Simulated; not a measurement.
# Ti2W3: further runs on a relaxed guess, part 2 of 3

This session takes a relaxed cell of Ti2W3 and sets out to compute bands, density of states and charges, tighten the relaxation, test it by its phonons and fit an equation of state.

DFT PBE, scalar-relativistic, plane waves, PAW.

### Step 4. A stricter relaxation, on the response runs' mesh and smearing

input.yaml

```yaml
crystal:
  lattice:
    - [2.2495056256, 1.2987526785, 4.5992333243]
    - [-2.2495056256, 1.2987526785, 4.5992333243]
    - [0.0, -2.597505357, 4.5992333243]
  atoms:
    - { symbol: Ti, position: [0.7968962349, 0.7968962349, 0.7968962349] }
    - { symbol: Ti, position: [0.2031037651, 0.2031037651, 0.2031037651] }
    - { symbol: W, position: [0.4029485009, 0.4029485009, 0.4029485009] }
    - { symbol: W, position: [0.5970514991, 0.5970514991, 0.5970514991] }
    - { symbol: W, position: [0.0, 0.0, 0.0] }
basis:
  ecutwfc: 420
kpoints:
  mp_grid: { grid: [12, 12, 12] }
hamiltonian:
  xc: pbe
scf:
  occupations: { method: fermi_dirac, width: 0.15 }
output:
  forces: true
  stress: true
  eigenvalues: true
relax:
  adjacent_minimum: "off"
  f_tol: 0.001
  max_steps: 60
  cell: { stress_tol: 0.01 }
```

Run with:

```bash
$ dft run input.yaml --threads 1 --pin off --max-ram 2560MiB --backend cpu --events-out ev --progress --plain --runs-dir out
```

Output:

```text
Warning: RAYON_NUM_THREADS=1 ignored (pool sized by the plan → 1); use --threads N
band count auto-derived: 41 (N_el = 66.0; filled up to band 33; 40 by the electrons, moments and atoms)
[... 9 set-up lines as earlier in the session ...]
Crystal: 5 atoms, lattice volume = 80.621 Å³
Basis set: ecut = 420 eV, 1587 PW (Γ), exchange–correlation on 72×72×72 points (8 copies of the dense FFT grid, shifted against one another)
Bands: 41, of which v1, the nominal top of the filled ones, is band 33 counted from 1 (32 counted from 0)
[... 2 set-up lines as earlier in the session ...]
k-points: 189 of 1728
[... 8 set-up lines as earlier in the session ...]
SCF iter   1: F=—  HF=-36154.306283 eV  |F-HF|=—  |Δ(HF+E_count)|=         —  Δρ=6.94e-3  dr2=9.42e-2  ethr=1.77e-3  ⟨swp⟩=4.1  Hψ=28568  notcnv=0
preconditioner: auto → Kerker (q_TF=auto, 2.639 Å⁻¹)  [metal: Δε(μ)=0.002 eV  Ē_g=4.261 eV  σ=0.150 eV  W_gap=0.00  n_scr=20 (ndim 8)  ℏωp=21.1 eV  f_vac=0.000  D(μ)=5.35/eV (n_scr^D=58)]
SCF iter   2: F=—  HF=-36154.297452 eV  |F-HF|=—  |Δ(HF+E_count)|=   8.83e-3  Δρ=3.51e-3  dr2=2.47e-2  ethr=1.43e-4  ⟨swp⟩=1.0  Hψ=9261  notcnv=0
SCF iter   3: F=—  HF=-36154.294262 eV  |F-HF|=—  |Δ(HF+E_count)|=   3.19e-3  Δρ=4.43e-4  dr2=2.02e-4  ethr=3.74e-5  ⟨swp⟩=2.0  Hψ=9340  notcnv=0
SCF iter   4: F=—  HF=-36154.294234 eV  |F-HF|=—  |Δ(HF+E_count)|=   2.78e-5  Δρ=7.51e-5  dr2=7.37e-6  ethr=3.06e-7  ⟨swp⟩=2.0  Hψ=10367  notcnv=0
SCF iter   5: F=—  HF=-36154.294238 eV  |F-HF|=—  |Δ(HF+E_count)|=   3.74e-6  Δρ=1.84e-5  dr2=3.03e-7  ethr=1.12e-8  ⟨swp⟩=2.0  Hψ=10236  notcnv=0
SCF iter   6: F=-36154.294237 eV  HF=-36154.294238 eV  |F-HF|=5.12e-9  |Δ(HF+E_count)|=   4.26e-8  Δρ=4.42e-6  dr2=1.30e-8  ethr=1.52e-10  ⟨swp⟩=6.3  Hψ=29127  notcnv=0
SCF 1 converged in 6 iterations: F = -36154.294237 eV  dr2 = 1.30e-8
relax step   1: F+E_penalty+E_count = -36154.29423750 eV  Δ(F+E_penalty+E_count) = +0.000e0 eV  max|allowed force component| = 8.510e-2 eV/Å  Δτ_max = 0.0000 Å  P = +0.449 GPa  Ω = 80.621 Å³  (6 SCF iters, dr2 threshold 1.00e-7 eV, accepted)
Crystal: 5 atoms, lattice volume = 81.090 Å³
Basis set: ecut = 420 eV, 1599 PW (Γ), exchange–correlation on 72×72×72 points (8 copies of the dense FFT grid, shifted against one another)
Initial density: handed on by an earlier stage of this run
Initial wavefunctions: those handed on with the density
iter 1 solved again at ethr=1.32e-5 eV; its pass at ethr=3.10e-3 eV (dr2=8.68e-3 eV) is discarded
SCF iter   1: F=—  HF=-36154.295695 eV  |F-HF|=—  |Δ(HF+E_count)|=         —  Δρ=2.22e-3  dr2=8.69e-3  ethr=1.32e-5  ⟨swp⟩=2.4  Hψ=36126  notcnv=0
preconditioner: auto → Kerker (q_TF=auto, 2.636 Å⁻¹)  [metal: Δε(μ)=0.001 eV  Ē_g=4.218 eV  σ=0.150 eV  W_gap=0.00  n_scr=20 (ndim 8)  ℏωp=21.0 eV  f_vac=0.000  D(μ)=5.56/eV (n_scr^D=58)]
SCF iter   2: F=—  HF=-36154.294718 eV  |F-HF|=—  |Δ(HF+E_count)|=   9.77e-4  Δρ=1.03e-3  dr2=1.85e-3  ethr=1.32e-5  ⟨swp⟩=1.1  Hψ=7760  notcnv=0
SCF iter   3: F=—  HF=-36154.294363 eV  |F-HF|=—  |Δ(HF+E_count)|=   3.55e-4  Δρ=1.68e-4  dr2=5.88e-5  ethr=2.80e-6  ⟨swp⟩=2.0  Hψ=9236  notcnv=0
SCF iter   4: F=—  HF=-36154.294353 eV  |F-HF|=—  |Δ(HF+E_count)|=   1.05e-5  Δρ=4.40e-5  dr2=2.49e-6  ethr=8.92e-8  ⟨swp⟩=2.0  Hψ=10253  notcnv=0
iter 5 did not close the SCF: its close was put off for the readings that it lacked (scf_convergence_deferred on its scf_iter line)
SCF iter   5: F=-36154.294352 eV  HF=-36154.294352 eV  |F-HF|=9.84e-9  |Δ(HF+E_count)|=   3.46e-7  Δρ=5.92e-6  dr2=2.45e-8  ethr=3.78e-9  ⟨swp⟩=2.0  Hψ=10057  notcnv=0
SCF iter   6: F=-36154.294352 eV  HF=-36154.294352 eV  |F-HF|=4.07e-10  |Δ(HF+E_count)|=   4.18e-9  Δρ=1.37e-6  dr2=1.10e-9  ethr=3.72e-11  ⟨swp⟩=1.8  Hψ=25095  notcnv=0
SCF 2 converged in 6 iterations: F = -36154.294352 eV  dr2 = 1.10e-9
relax step   2: F+E_penalty+E_count = -36154.29435227 eV  Δ(F+E_penalty+E_count) = -1.148e-4 eV  max|allowed force component| = 3.767e-2 eV/Å  Δτ_max = 0.0141 Å  P = -0.878 GPa  Ω = 81.090 Å³  energy of the carried Pulay correction = -1.442e-4 eV  (6 SCF iters, dr2 threshold 5.00e-7 eV, accepted)
Crystal: 5 atoms, lattice volume = 80.756 Å³
iter 1 solved again at ethr=8.85e-7 eV; its pass at ethr=3.10e-3 eV (dr2=5.84e-4 eV) is discarded
SCF iter   1: F=—  HF=-36154.295557 eV  |F-HF|=—  |Δ(HF+E_count)|=         —  Δρ=5.71e-4  dr2=5.47e-4  ethr=8.85e-7  ⟨swp⟩=2.0  Hψ=36015  notcnv=0
preconditioner: auto → Kerker (q_TF=auto, 2.638 Å⁻¹)  [metal: Δε(μ)=0.005 eV  Ē_g=4.237 eV  σ=0.150 eV  W_gap=0.01  n_scr=20 (ndim 8)  ℏωp=21.1 eV  f_vac=0.000  D(μ)=5.51/eV (n_scr^D=58)]
SCF iter   2: F=—  HF=-36154.295505 eV  |F-HF|=—  |Δ(HF+E_count)|=   5.19e-5  Δρ=2.59e-4  dr2=1.05e-4  ethr=8.28e-7  ⟨swp⟩=1.2  Hψ=7793  notcnv=0
SCF iter   3: F=—  HF=-36154.295493 eV  |F-HF|=—  |Δ(HF+E_count)|=   1.18e-5  Δρ=3.84e-5  dr2=1.85e-6  ethr=1.60e-7  ⟨swp⟩=2.0  Hψ=9296  notcnv=0
iter 4 did not close the SCF: its close was put off for the readings that it lacked (scf_convergence_deferred on its scf_iter line)
SCF iter   4: F=-36154.295493 eV  HF=-36154.295493 eV  |F-HF|=9.15e-8  |Δ(HF+E_count)|=   3.07e-7  Δρ=8.87e-6  dr2=1.12e-7  ethr=2.80e-9  ⟨swp⟩=2.0  Hψ=10329  notcnv=0
iter 5 did not close the SCF: its close was put off for the readings that it lacked (scf_convergence_deferred on its scf_iter line)
SCF iter   5: F=-36154.295493 eV  HF=-36154.295493 eV  |F-HF|=8.73e-10  |Δ(HF+E_count)|=   1.19e-8  Δρ=1.22e-6  dr2=1.46e-9  ethr=1.70e-10  ⟨swp⟩=2.0  Hψ=9885  notcnv=0
SCF iter   6: F=-36154.295493 eV  HF=-36154.295493 eV  |F-HF|=2.91e-11  |Δ(HF+E_count)|=  3.93e-10  Δρ=2.76e-7  dr2=6.38e-11  ethr=2.22e-12  ⟨swp⟩=1.2  Hψ=19487  notcnv=0
SCF 3 converged in 6 iterations: F = -36154.295493 eV  dr2 = 6.38e-11
relax step   3: F+E_penalty+E_count = -36154.29549303 eV  Δ(F+E_penalty+E_count) = -1.141e-3 eV  max|allowed force component| = 9.623e-3 eV/Å  Δτ_max = 0.0032 Å  P = +0.018 GPa  Ω = 80.756 Å³  energy of the carried Pulay correction = -4.159e-5 eV  (6 SCF iters, dr2 threshold 5.00e-7 eV, accepted)
[... 13 lines left out ...]
relax step   4: F+E_penalty+E_count = -36154.29551206 eV  Δ(F+E_penalty+E_count) = -1.902e-5 eV  max|allowed force component| = 6.715e-3 eV/Å  Δτ_max = 0.0007 Å  P = -0.002 GPa  Ω = 80.766 Å³  energy of the carried Pulay correction = -4.448e-5 eV  (6 SCF iters, dr2 threshold 1.60e-8 eV, accepted)
[... 12 lines left out ...]
relax step   5: F+E_penalty+E_count = -36154.29552207 eV  Δ(F+E_penalty+E_count) = -1.001e-5 eV  max|allowed force component| = 1.196e-3 eV/Å  Δτ_max = 0.0004 Å  P = +0.001 GPa  Ω = 80.765 Å³  energy of the carried Pulay correction = -4.440e-5 eV  (6 SCF iters, dr2 threshold 8.46e-9 eV, accepted)
[... 15 lines left out ...]
relax step   6: F+E_penalty+E_count = -36154.29552185 eV  Δ(F+E_penalty+E_count) = +2.229e-7 eV  max|allowed force component| = 1.010e-3 eV/Å  Δτ_max = 0.0001 Å  P = -0.001 GPa  Ω = 80.766 Å³  energy of the carried Pulay correction = -4.464e-5 eV  (8 SCF iters, dr2 threshold 8.94e-11 eV, accepted)
[... 14 lines left out ...]
relax step   7: F+E_penalty+E_count = -36154.29552204 eV  Δ(F+E_penalty+E_count) = -1.933e-7 eV  max|allowed force component| = 1.274e-5 eV/Å  Δτ_max = 0.0001 Å  P = +0.000 GPa  Ω = 80.766 Å³  energy of the carried Pulay correction = -4.452e-5 eV  (8 SCF iters, dr2 threshold 6.37e-11 eV, accepted)
Initial wavefunctions: pseudopotential atomic-orbital guess (no wavefunctions were taken with the density)
iter 1 solved again at ethr=4.18e-9 eV; its pass at ethr=3.10e-3 eV (dr2=2.76e-6 eV) is discarded
SCF iter   1: F=—  HF=-36154.295562 eV  |F-HF|=—  |Δ(HF+E_count)|=         —  Δρ=3.59e-5  dr2=2.54e-8  ethr=4.18e-9  ⟨swp⟩=4.2  Hψ=53159  notcnv=0
SCF iter   2: F=—  HF=-36154.295569 eV  |F-HF|=—  |Δ(HF+E_count)|=   7.14e-6  Δρ=1.82e-5  dr2=6.64e-9  ethr=3.85e-11  ⟨swp⟩=2.1  Hψ=9928  notcnv=0
SCF iter   3: F=—  HF=-36154.295570 eV  |F-HF|=—  |Δ(HF+E_count)|=   4.97e-7  Δρ=1.96e-7  dr2=8.54e-12  ethr=1.01e-11  ⟨swp⟩=1.0  Hψ=7749  notcnv=0
iter 4 did not close the SCF: its close was put off for the readings that it lacked (scf_convergence_deferred on its scf_iter line)
SCF iter   4: F=-36154.295570 eV  HF=-36154.295570 eV  |F-HF|=1.46e-11  |Δ(HF+E_count)|=  2.91e-11  Δρ=5.86e-8  dr2=9.26e-13  ethr=1.00e-12  ⟨swp⟩=1.0  Hψ=7749  notcnv=0
iter 5 did not close the SCF: its close was put off for the readings that it lacked (scf_convergence_deferred on its scf_iter line)
SCF iter   5: F=-36154.295570 eV  HF=-36154.295570 eV  |F-HF|=7.28e-12  |Δ(HF+E_count)|=  1.46e-11  Δρ=1.24e-8  dr2=7.64e-14  ethr=1.00e-12  ⟨swp⟩=1.0  Hψ=7749  notcnv=0
iter 6 did not close the SCF: its close was put off for the readings that it lacked (scf_convergence_deferred on its scf_iter line)
SCF iter   6: F=-36154.295570 eV  HF=-36154.295570 eV  |F-HF|=0.00e0  |Δ(HF+E_count)|=    0.00e0  Δρ=2.42e-9  dr2=4.19e-15  ethr=1.00e-12  ⟨swp⟩=1.0  Hψ=7749  notcnv=0
iter 7 did not close the SCF: its close was put off for the readings that it lacked (scf_convergence_deferred on its scf_iter line)
SCF iter   7: F=-36154.295570 eV  HF=-36154.295570 eV  |F-HF|=7.28e-12  |Δ(HF+E_count)|=  7.28e-12  Δρ=6.12e-10  dr2=2.91e-16  ethr=1.00e-12  ⟨swp⟩=1.0  Hψ=7749  notcnv=0
SCF iter   8: F=-36154.295570 eV  HF=-36154.295570 eV  |F-HF|=2.18e-11  |Δ(HF+E_count)|=  7.28e-12  Δρ=1.29e-10  dr2=1.31e-17  ethr=1.00e-12  ⟨swp⟩=2.3  Hψ=18850  notcnv=0
SCF 8 converged in 8 iterations: F = -36154.295570 eV  dr2 = 1.31e-17
relax step   8: F+E_penalty+E_count = -36154.29556971 eV  Δ(F+E_penalty+E_count) = -4.767e-5 eV  max|allowed force component| = 1.161e-5 eV/Å  Δτ_max = 0.0000 Å  P = -0.000 GPa  Ω = 80.766 Å³  stress off target by 6.73e-4 GPa  SCF on the basis re-selected at this cell (its energy is not comparable with the rows above)  (8 SCF iters)
basis re-selected at this cell: Δ(F+E_penalty+E_count) = -4.767e-5 eV, ΔP = -0.000 GPa vs the last step (what re-selecting the basis moved, of the pressure what is left beyond the Pulay correction that the steps carried, after the strain that the cell walked since its last selection, with what the two solves' SCF thresholds leave and, on support functions, any second-order correction that the steps lacked; it is no measure of the basis error at this ecutwfc). This SCF's stress stands 6.73e-4 GPa from its target on what of the cell is left free (relax.cell.stress_tol is 1.00e-2 GPa) and its largest allowed force component is 1.16e-5 eV/Å (relax.f_tol is 1.00e-3 eV/Å): within both
SCF converged after 8 iterations
Free energy (F): -36154.295570 eV
Harris-Foulkes:  -36154.295570 eV  (|F-HF|=2.18e-11)
Internal energy: -36153.896150 eV  (E = F + TS)
E sigma→0 (E₀):  -36154.095860 eV
Entropy (-TS):   -0.399420 eV (-79.884 meV/atom)
Fermi energy:    18.548733 eV
--- Per-component energies (eV) ---
  E_band       = -565.625630
  E_kinetic    = 1894.846422
  E_local      = -3406.612387  (includes V_loc(G=0)·N_el)
  E_nonlocal   = 18.657202
  E_hartree    = 1302.232850
  E_xc         = -995.682867
  E_vxc        = -960.338394  (∫ρ·V_xc dr)
  E_paw        = -27782.736608  (= ΣΔE_a)
  E_vpaw       = -716.644241  (= ΣTr[D̂ρ^β])
  E_aug_tail   = 0.000068  (compensation charges beyond the density's cutoff)
  E_ewald      = -7184.600829
  E_smearing   = -0.399420  (= −TS)
  E_closure    = 0.000000  (closes the sum)
  Σ components = -36154.295570   (vs F -36154.295570, Δ=0.00e0)
--- Forces (eV/Å), atoms counted from 1 ---
  atom   1  Ti    -0.00000000     0.00000000    -0.00001161
  atom   2  Ti     0.00000000    -0.00000000     0.00001161
  atom   3  W      0.00000000    -0.00000000     0.00000372
  atom   4  W     -0.00000000     0.00000000    -0.00000372
  atom   5  W      0.00000000     0.00000000     0.00000000
  max |Σ_I F_I| component: 4.24e-22 eV/Å
--- Stress (GPa, compression-positive) ---
       -0.000135      -0.000000      -0.000000
       -0.000000      -0.000135       0.000000
       -0.000000       0.000000      -0.000673
  P = ⅓ Tr σ = -0.0003 GPa (-0.003 kbar)
--- Band table (eV; the first three rows and the last of 189) ---
  k-point 0: bands = ["-54.8196", "-54.6546", "-54.6255", "-37.7571", "-37.6556", "-19.3177", "-19.3177", "-19.2422", "-19.0405", "-18.9419", "-18.9419", "-18.6780", "-18.6780", "-18.6267", "-14.1432", "-14.1432", "-14.0080", "-13.9721", "-13.8465", "-13.8465", "10.7407", "15.4376", "15.4376", "16.5080", "16.5080", "16.5535", "16.5535", "16.6018", "16.6101", "16.6101", "16.9195", "17.4395", "18.6430", "18.9857", "19.0027", "19.0027", "21.4513", "21.4513", "21.8776", "21.8776", "22.0979"]
  k-point 1: bands = ["-54.8185", "-54.6556", "-54.6256", "-37.7556", "-37.6572", "-19.3264", "-19.3230", "-19.2319", "-19.0613", "-18.9405", "-18.9133", "-18.6861", "-18.6744", "-18.6277", "-14.1448", "-14.1427", "-14.0107", "-13.9690", "-13.8483", "-13.8442", "10.8473", "15.3829", "15.4899", "16.0625", "16.2195", "16.4609", "16.4811", "16.5488", "16.7271", "17.0619", "17.2651", "17.5759", "18.7413", "18.9828", "19.0032", "19.0640", "21.2846", "21.3430", "21.5902", "21.5967", "21.9938"]
  k-point 2: bands = ["-54.8154", "-54.6584", "-54.6258", "-37.7513", "-37.6618", "-19.3455", "-19.3367", "-19.2069", "-19.0922", "-18.9372", "-18.8616", "-18.7098", "-18.6645", "-18.6298", "-14.1489", "-14.1410", "-14.0189", "-13.9605", "-13.8522", "-13.8382", "11.1596", "15.2740", "15.5105", "15.6422", "15.9388", "16.1577", "16.4455", "16.6388", "16.9143", "17.3718", "17.7406", "17.9163", "18.8220", "18.9203", "19.1673", "19.2771", "20.5885", "20.8585", "21.1958", "21.6091", "21.8509"]
  k-point 188: bands = ["-54.8157", "-54.6647", "-54.6193", "-37.7581", "-37.6552", "-19.2936", "-19.2936", "-19.1608", "-19.0294", "-19.0085", "-19.0085", "-18.7070", "-18.6361", "-18.6361", "-14.1436", "-14.1436", "-14.0059", "-14.0010", "-13.8424", "-13.8424", "12.4133", "13.7273", "14.5182", "14.5182", "15.8362", "16.3049", "16.9014", "16.9014", "16.9208", "16.9208", "17.5487", "17.5487", "18.4303", "18.4303", "21.2781", "21.3309", "21.3309", "21.3702", "21.3702", "21.4099", "22.0538"]
--- Relaxed structure (7 steps of the walk, 7 accepted, 1 SCFs on fresh bases) ---
  F+E_penalty+E_count = -36154.29556971 eV   max|allowed force component| = 1.161e-5 eV/Å   (the final SCF, on the basis selected at the relaxed cell)
  cell:  # Å, volume = 80.7658 Å³
    - [2.253430384827409, 1.3010186392801866, 4.591434933153245]
    - [-2.253430384827409, 1.3010186392801866, 4.591434933153245]
    - [7.492183233131085e-33, -2.602037278560373, 4.591434933153245]
  atoms:
    - { symbol: Ti, position: [0.7976415503413748, 0.7976415503413748, 0.7976415503413748] }
    - { symbol: Ti, position: [0.20235844965862498, 0.20235844965862498, 0.20235844965862498] }
    - { symbol: W, position: [0.4028320123843165, 0.4028320123843165, 0.4028320123843165] }
    - { symbol: W, position: [0.5971679876156833, 0.5971679876156833, 0.5971679876156833] }
    - { symbol: W, position: [7.975714845475744e-20, 7.975714845475728e-20, 7.975714845475731e-20] }
```

Wall time 4.6 min (1 thread of Arm Neoverse V2, shared host); peak memory 0.71 GiB.

The steps of the relaxation:

```csv
step,E - E(step 1) (eV/cell),largest force component (eV/Å),pressure (GPa),volume (Å³)
1,0.0000,0.0851,0.45,80.62
2,-0.0001,0.0377,-0.88,81.09
3,-0.0013,0.0096,0.02,80.76
4,-0.0013,0.0067,0.00,80.77
5,-0.0013,0.0012,0.00,80.77
6,-0.0013,0.0010,0.00,80.77
7,-0.0013,0.0000,0.00,80.77
8,-0.0013,0.0000,0.00,80.77
```

Step 1 is the start. Step 8 repeats the geometry before it on a plane-wave basis chosen anew for that cell, so its energy need not be comparable with the rows above.

Lengths and angles in the start's conventional setting:

|  | before | after | change |
| --- | --- | --- | --- |
| a (Å) | 4.499 | 4.507 | +0.2 % |
| b (Å) | 4.499 | 4.507 | +0.2 % |
| c (Å) | 13.798 | 13.774 | -0.2 % |
| volume (Å³/atom) | 16.12 | 16.15 | +0.2 % |
| shortest distance (Å) | 2.678 | 2.677 | 0.0 % |
| space group (0.01 Å) | R-3m | R-3m | same |

Forces and stress were held to the start's 12 operations: a distortion of lower symmetry was not tested.

### Step 5. Force constants and dispersion

input.yaml

```yaml
crystal:
  lattice:
    - [2.2534303848, 1.3010186393, 4.5914349332]
    - [-2.2534303848, 1.3010186393, 4.5914349332]
    - [0.0, -2.6020372786, 4.5914349332]
  atoms:
    - { symbol: Ti, position: [0.7976415503, 0.7976415503, 0.7976415503] }
    - { symbol: Ti, position: [0.2023584497, 0.2023584497, 0.2023584497] }
    - { symbol: W, position: [0.4028320124, 0.4028320124, 0.4028320124] }
    - { symbol: W, position: [0.5971679876, 0.5971679876, 0.5971679876] }
    - { symbol: W, position: [0.0, 0.0, 0.0] }
basis:
  ecutwfc: 420
kpoints:
  mp_grid: { grid: [12, 12, 12] }
hamiltonian:
  xc: pbe
scf:
  occupations: { method: fermi_dirac, width: 0.15 }
output:
  eigenvalues: true
phonons:
  method: dfpt
  eigenvectors: true
  qmesh: [2, 2, 2]
  temperatures: { t_max: 1000, t_step: 100 }
  qpath:
    path:
      - [[0.0, 0.0, 0.0], [0.5, 0.5, 0.5], [0.77980559, 0.22019441, 0.5]]
      - [[0.5, -0.22019441, 0.22019441], [0.5, 0.0, 0.0], [0.0, 0.0, 0.0], [0.3600972, -0.3600972, 0.0]]
      - [[0.6399028, 0.0, 0.3600972], [0.5, 0.0, 0.5], [0.0, 0.0, 0.0]]
    npoints: 8
```

Run with:

```bash
$ dft run input.yaml --threads 1 --pin off --max-ram 2560MiB --backend cpu --events-out ev --progress --plain --runs-dir out
```

Output:

```text
Warning: phonons: the dynamical matrix that this run interpolates holds no multipole term above the dipole-dipole one, and a site of this crystal is no centre of inversion, so its interpolated transverse optical and acoustic branches and sound speeds can stay off near Gamma, and the density of states and the thermodynamics with them. What a run solves at a wave vector of phonons.qpoints, Gamma apart, where the deck admits one, is free of this, and under fd what a larger phonons.supercell samples
Warning: RAYON_NUM_THREADS=1 ignored (pool sized by the plan → 1); use --threads N
band count auto-derived: 41 (N_el = 66.0; filled up to band 33; 40 by the electrons, moments and atoms)
[... 9 set-up lines as earlier in the session ...]
Crystal: 5 atoms, lattice volume = 80.766 Å³
Basis set: ecut = 420 eV, 1599 PW (Γ), exchange–correlation on 72×72×72 points (8 copies of the dense FFT grid, shifted against one another)
Bands: 41, of which v1, the nominal top of the filled ones, is band 33 counted from 1 (32 counted from 0)
[... 1 set-up line as earlier in the session ...]
k-points: 189 of 1728
[... 8 set-up lines as earlier in the session ...]
SCF iter   1: F=—  HF=-36154.307137 eV  |F-HF|=—  |Δ(HF+E_count)|=         —  Δρ=6.84e-3  dr2=9.18e-2  ethr=1.77e-3  ⟨swp⟩=4.0  Hψ=28559  notcnv=0
preconditioner: auto → Kerker (q_TF=auto, 2.638 Å⁻¹)  [metal: Δε(μ)=0.004 eV  Ē_g=4.252 eV  σ=0.150 eV  W_gap=0.01  n_scr=20 (ndim 8)  ℏωp=21.1 eV  f_vac=0.000  D(μ)=5.41/eV (n_scr^D=58)]
SCF iter   2: F=—  HF=-36154.298655 eV  |F-HF|=—  |Δ(HF+E_count)|=   8.48e-3  Δρ=3.47e-3  dr2=2.41e-2  ethr=1.39e-4  ⟨swp⟩=1.0  Hψ=9261  notcnv=0
SCF iter   3: F=—  HF=-36154.295598 eV  |F-HF|=—  |Δ(HF+E_count)|=   3.06e-3  Δρ=4.32e-4  dr2=1.84e-4  ethr=3.65e-5  ⟨swp⟩=2.0  Hψ=9290  notcnv=0
SCF iter   4: F=—  HF=-36154.295575 eV  |F-HF|=—  |Δ(HF+E_count)|=   2.32e-5  Δρ=7.36e-5  dr2=7.20e-6  ethr=2.79e-7  ⟨swp⟩=2.0  Hψ=10367  notcnv=0
SCF iter   5: F=—  HF=-36154.295570 eV  |F-HF|=—  |Δ(HF+E_count)|=   4.85e-6  Δρ=1.82e-5  dr2=2.98e-7  ethr=1.09e-8  ⟨swp⟩=2.0  Hψ=10236  notcnv=0
SCF iter   6: F=—  HF=-36154.295570 eV  |F-HF|=—  |Δ(HF+E_count)|=   4.17e-7  Δρ=4.48e-6  dr2=1.29e-8  ethr=4.51e-10  ⟨swp⟩=2.0  Hψ=11132  notcnv=0
SCF iter   7: F=—  HF=-36154.295570 eV  |F-HF|=—  |Δ(HF+E_count)|=  9.82e-10  Δρ=1.17e-6  dr2=1.23e-9  ethr=1.96e-11  ⟨swp⟩=2.1  Hψ=11812  notcnv=0
SCF iter   8: F=—  HF=-36154.295570 eV  |F-HF|=—  |Δ(HF+E_count)|=  1.96e-10  Δρ=2.13e-7  dr2=1.58e-11  ethr=1.86e-12  ⟨swp⟩=2.0  Hψ=11388  notcnv=0
SCF iter   9: F=-36154.295570 eV  HF=-36154.295570 eV  |F-HF|=7.28e-12  |Δ(HF+E_count)|=  7.28e-12  Δρ=4.54e-8  dr2=1.65e-12  ethr=1.00e-12  ⟨swp⟩=5.3  Hψ=30978  notcnv=0
the search or the solves at the SCF's close seem to have found levels that the self-consistency loop had missed (the run counts 1). By its estimate they hold 1.28e-12 electrons. The energies and the density leave them out; if the run goes on with those levels, later outputs use occupations computed again with them
SCF 1 converged in 9 iterations: F = -36154.295570 eV  dr2 = 1.65e-12
phonons: the bands overlap, so this run is a metal and interpolates without the dipole-dipole term. If the crystal is really an insulator or semiconductor, its LO-TO splitting is missing
NSCF: frozen V_eff on 189 k-points
NSCF: frozen V_eff on 476 k-points
DFPT response loops at q = (0, 0, 0) (fractional): preconditioner auto → Kerker (q_TF=auto, 2.638 Å⁻¹) (partly filled bands, converged f_vac=0.000); β = 1.00, the filter's whole step (`scf.mixing.beta` (0.50) is not read by the response loops under this deck's `scf.mixing.preconditioner`; to damp them name `kerker` or `kerker_dos`, under which they read `scf.mixing.beta`, and type it under 1.00, their step now; both keys bind the ground state too); Broyden in place of MSR1
the response loops of the zone centre start from zero, take more passes and end by a threshold: the memory limit or budget leaves too little room for the subspace of the ground state's own states beside the solves, or none could be made (phonons.method)
NSCF: frozen V_eff on 952 k-points
NSCF: frozen V_eff on 952 k-points
```

It took 36 min on 1 thread of Arm Neoverse V2, shared host.

The run hit its time limit, so its numbers aren't used.

(Part 2 of 3 ends here.)
